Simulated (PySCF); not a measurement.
# The bond of BrCl, level by level

One job finds the state of BrCl, follows it along the bond with each method and fits the curves.

Computed with PySCF 2.14.0. Level: Br 6-31G(d,p), Cl 6-31G(d,p), no relativity.

## 1. The job

A driver script around PySCF takes these settings:

```
atoms                         : Br, Cl
charge                        : 0
basis                         : Br 6-31G(d,p), Cl 6-31G(d,p)
Hamiltonian                   : no relativity
basis functions               : 50
electrons treated             : 52
masses in u                   : 78.9183, 34.9689
levels                        : PBE0, PBE, r²SCAN, BLYP, M06-2X, MN15, HF, MP2, SCS-MP2, CCSD, CCSD(T)
grid                          : 80 radial by 434 angular points
occupations                   : held fixed by the projection of orbital angular momentum
dissociation limit            : Br + Cl, each in its ground configuration
starting distance in angstrom : 2.085
values of 2S to try           : 0, 2
```

The run is started by

```console
$ OMP_NUM_THREADS=1 python dia.py task.json out
```

Further steps of the session: The PBE0 curve of the state that the search chose; Higher solutions at PBE0; PBE (GGA); r²SCAN (meta-GGA); BLYP; M06-2X (hybrid meta-GGA); MN15 (hybrid meta-GGA); RHF (mean field); MP2 and coupled cluster.

Q: Predict the outcome of this session. Wanted: for each run, Re; ωe; De; μ.

As calculated:

Lowest PBE0 solution found, without spin–orbit coupling: ¹Σ⁺ (singlet), closed shell. State 2 has its PBE0 minimum 1.59 eV higher. The other levels ran on the lowest alone.

```
      level    Re (Å)  ωe (cm⁻¹)  De (eV)  μ (D)
        RHF     2.140        479     0.53  -0.68
    RHF-MP2     2.162        443     1.80    n/a
RHF-SCS-MP2     2.173        432     1.73    n/a
   RHF-CCSD     2.178        424     1.64    n/a
RHF-CCSD(T)     2.188        410     1.75    n/a
        PBE     2.183        418     2.49  -0.56
       BLYP     2.219        393     2.26  -0.58
     r²SCAN     2.168        432     2.28  -0.57
       PBE0     2.152        449     2.21  -0.58
       MN15     2.146        448     2.17  -0.59
     M06-2X     2.154        454     1.97  -0.55
   measured  2.136065    444.276      n/a    n/a
```

De is counted to Br + Cl in their ground configurations. A positive dipole means Br(−)Cl(+).

Measured values: Huber and Herzberg, Constants of Diatomic Molecules, 1979.

Differences from the measured constants:

```csv
level,Re (mÅ),ωe (%)
RHF,+4,+7.8
RHF-MP2,+26,-0.3
RHF-SCS-MP2,+37,-2.8
RHF-CCSD,+42,-4.6
RHF-CCSD(T),+51,-7.8
PBE,+47,-5.9
BLYP,+83,-11.5
r²SCAN,+32,-2.8
PBE0,+16,+1.0
MN15,+10,+0.9
M06-2X,+18,+2.1
```

**Reading.** Judged by the measured constants: best bond length RHF (+4 mÅ), worst BLYP (+83 mÅ); best wavenumber RHF-MP2 (-0.3 %), worst BLYP (-11.5 %). In a basis this small the correlated methods are far from their limit, so the ranking is that of method and basis together. Among the levels with a De in the table, it runs from 0.53 eV (RHF) to 2.49 eV (PBE).

Correlated steps freeze 14 core orbitals.

**Sources of the measured values.**

Huber and Herzberg, Constants of Diatomic Molecules, 1979 reports, for the gas: bond length Re 2.13606 Å; harmonic wavenumber ωe 444.276 cm⁻¹.
